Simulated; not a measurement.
# AlGaH+ (quintet): inputs that go wrong

3 inputs are run for AlGaH+ (quintet) as typed; the log has to tell whether the result can be used and what must change.

Computed with an electronic-structure code, Gaussian basis. Level: the settings change from run to run.

27 further runs of the same task are left out: 3 for a known fault of the program, 11 that didn't finish, 13 set aside as unsound or not needed. Runs told in other sessions of the task aren't counted.

### 1 The system

The geometry is a PBE0/def2-TZVP stationary point (not a proven minimum) of the parent state, kept for this charge and spin. No spin-orbit coupling is included. The filled d shell of Ga may be among the frozen orbitals whatever the setting's name suggests.

3 atoms, charge 1, spin multiplicity 5.

Atoms are counted from 1 here; the program's logs count them from 0.

Bond lengths: Al1–Ga2 2.308 Å, Ga2–H3 1.559 Å. Angles: Al1–Ga2–H3 180.0°.

### 2 Try 1

in.yaml reads:

```yaml
crystal:
  periodic: [false, false, false]
  atoms:
    - {symbol: Al, position_ang: [0.000000, 0.000000, 2.058500]}
    - {symbol: Ga, position_ang: [0.000000, 0.000000, -0.249900]}
    - {symbol: H, position_ang: [0.000000, 0.000000, -1.808600]}
basis:
  gaussian: {orbitals: cc-pVDZ}
total_charge: 1
magnetization: {spin_polarized: false, initial_magnetization: 4}
correlation: {method: fic_mrcisd_q, electrons: outside_noble_gas, active_space: {window: {electrons: 6, orbitals: 6}, states: [{multiplicity: 5, weights: [0]}]}}
```

Launch:

```sh
> dft run in.yaml --threads 1 --pin off --events-out ev --progress --plain --max-ram 2393MiB
```

Output:

```text
Error: set 0 asks for 1 states and needs as many positive weights; it has [0.0]
```

Run time: 0.03 s. Hardware: 1 thread of Arm Neoverse V1, shared host.

Diagnosis: The run was refused. The list of states asked for (weights, spin or count) can't be met. Fix: mend what the message names.

### 3 Try 2

in.yaml reads:

```yaml
crystal:
  periodic: [false, false, false]
  atoms:
    - {symbol: Al, position_ang: [0.000000, 0.000000, 2.058500]}
    - {symbol: Ga, position_ang: [0.000000, 0.000000, -0.249900]}
    - {symbol: H, position_ang: [0.000000, 0.000000, -1.808600]}
basis:
  gaussian: {orbitals: def2-mTZVP}
total_charge: 1
magnetization: {spin_polarized: false, initial_magnetization: 8}
correlation: {method: mp2, electrons: outside_noble_gas}
scf: {lower_state_search: off}
```

Same command.

Output, cut to the lines that bear on the results:

```text
Functional definition: HF
  name "HF"
  cite "Fock, Z. Phys. 61, 126 (1930) doi:10.1007/BF01340294"
  parent pbe
[...]
558 factors; integrals over basis functions are off by at most 6.9e-4 eV
[...]
mean field -58892.62582658 eV, -2164.2640802713 hartree, gradient 2.2e-6 eV, S^2 20.000000; 0 other end points of the search recorded, 0 dependent functions left out
reference -58892.62582658 eV, -2164.2640802713 hartree; 26, 18 occupied and 35, 43 virtual orbitals, 558 factors
second order -7.68551190 eV of doubles, -0.02761212 eV of singles
Total energy: -58900.33895060 eV, -2164.5475323509 hartree
Checks for a lower state left out: stability, starts, cluster_reference, orbital_swaps, neighbouring_geometries, increment
```

Wall time 0.57 s (1 thread of Arm Neoverse V1, shared host).

Diagnosis: The run converged, which proves nothing about the input. Far too many unpaired electrons are asked for. Its energy belongs to the state of multiplicity 9, not to the quintet that was meant. Cure: set initial_magnetization to that of the wanted state.

### 4 Try 3

in.yaml reads:

```yaml
crystal:
  periodic: [false, false, false]
  atoms:
    - {symbol: Al, position_ang: [0.000000, 0.000000, 2.058500]}
    - {symbol: Ga, position_ang: [0.000000, 0.000000, -0.249900]}
    - {symbol: H, position_ang: [0.000000, 0.000000, -1.808600]}
basis:
  gaussian: {orbitals: STO-3G}
total_charge: 1
magnetization: {spin_polarized: true, initial_magnetization: 5}
hamiltonian: {xc: hf}
output: {orbitals: {seedname: orbitals}}
```

The command is unchanged.

Output:

```text
Error: a molecule whose nuclei and cores have a total charge of 45 cannot have a net charge of 1 together with 5 unpaired electrons
```

Wall time 0.03 s (1 thread of Arm Neoverse V1, shared host).

What is wrong: The run was refused. The number of unpaired electrons doesn't fit the electron count. Cure: make charge and initial_magnetization agree.

### 5 How the runs ended

| try | level | ended | cause | time |
| --- | --- | --- | --- | --- |
| 1 | MRCISD+Q(6,6)/cc-pVDZ | refused | the list of states asked for (weights, spin or count) can't be met | 0.03 s |
| 2 | MP2 on ROHF/def2-mTZVP | converged | far too many unpaired electrons are asked for | 0.57 s |
| 3 | HF (UHF)/STO-3G | refused | the number of unpaired electrons doesn't fit the electron count | 0.03 s |

2 refused, 1 converged. The input that converges on a wrong geometry or spin is the dangerous one: no error points at it, so geometry and ⟨S²⟩ have to be checked.
